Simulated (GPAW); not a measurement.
## HfB: relaxation of cell and atoms with LDA

Crystal: HfB.

```xyz
2
Lattice="0.0000 2.3100 2.3100 2.3100 0.0000 2.3100 2.3100 2.3100 0.0000" Properties=species:S:1:pos:R:3 pbc="T T T"
Hf    2.3100    2.3100    2.3100
B     0.0000    0.0000    0.0000
```

```json
{
  "Program": "GPAW 26.7.0",
  "Task": "relaxation of cell and atoms",
  "Functional": "LDA",
  "Potentials or basis": "the program's PAW data sets (release 1.2.1) made for this functional",
  "Cutoff": "800 eV",
  "Basis": "pw",
  "k mesh": "10 × 10 × 10",
  "Occupations": "fermi-dirac, width 0.05 eV",
  "Spin": "no spin polarisation",
  "Maxiter": "150",
  "Optimizer": "BFGS",
  "Fmax": "0.02 eV/Å",
  "Max steps": "60",
  "Convergence": "density=1e-05 forces=0.0001"
}
```

The relaxed volume is 13.45 Å³/atom, the relaxed cell is a = 3.364 Å, b = 3.364 Å, c = 3.364 Å, α = 60.00°, β = 60.00°, γ = 60.00° and the space group after relaxing (to 0.05 Å) is Fm-3m (No. 225). The energy gained by relaxing is 65.0 meV/atom and the ionic steps are 4. The pressure after relaxing is 0.0 GPa. The band gap on the k mesh is none (metal or under the smearing width).

The path:
```csv
step,energy change (eV),largest force (eV/Å),pressure (GPa),volume (Å³)
1,0.0000,0.0000,19.78,24.65
2,-0.0796,0.0000,11.66,25.47
3,-0.1297,0.0000,0.82,26.80
4,-0.1300,0.0000,0.04,26.91
```

Final structure:
```
CELL_PARAMETERS angstrom
0.00000 2.37836 2.37836
2.37836 0.00000 2.37836
2.37836 2.37836 0.00000
ATOMIC_POSITIONS crystal
Hf 0.50000 0.50000 0.50000
B 0.00000 0.00000 0.00000
```

Levels at points of the mesh, in eV from the Fermi level:
```tsv
k point	band 6	band 7	band 8	band 9	band 10	band 11
(0.00, 0.00, 0.00)	2.05	2.05	2.05	3.77	3.77	3.77
(0.50, 0.50, 0.00)	-1.06	-0.89	2.14	2.14	5.64	7.03
(0.50, 0.50, 0.50)	-4.16	-1.21	-1.21	5.85	5.85	6.76
```

It took 73 s on 1 thread of Arm Neoverse V2, with other jobs on the host, peak memory 0.25 GiB.

Caveat: the real-space grid changes only in steps as the cell moves. The run has no spin-orbit coupling, so splittings on Hf are missing.
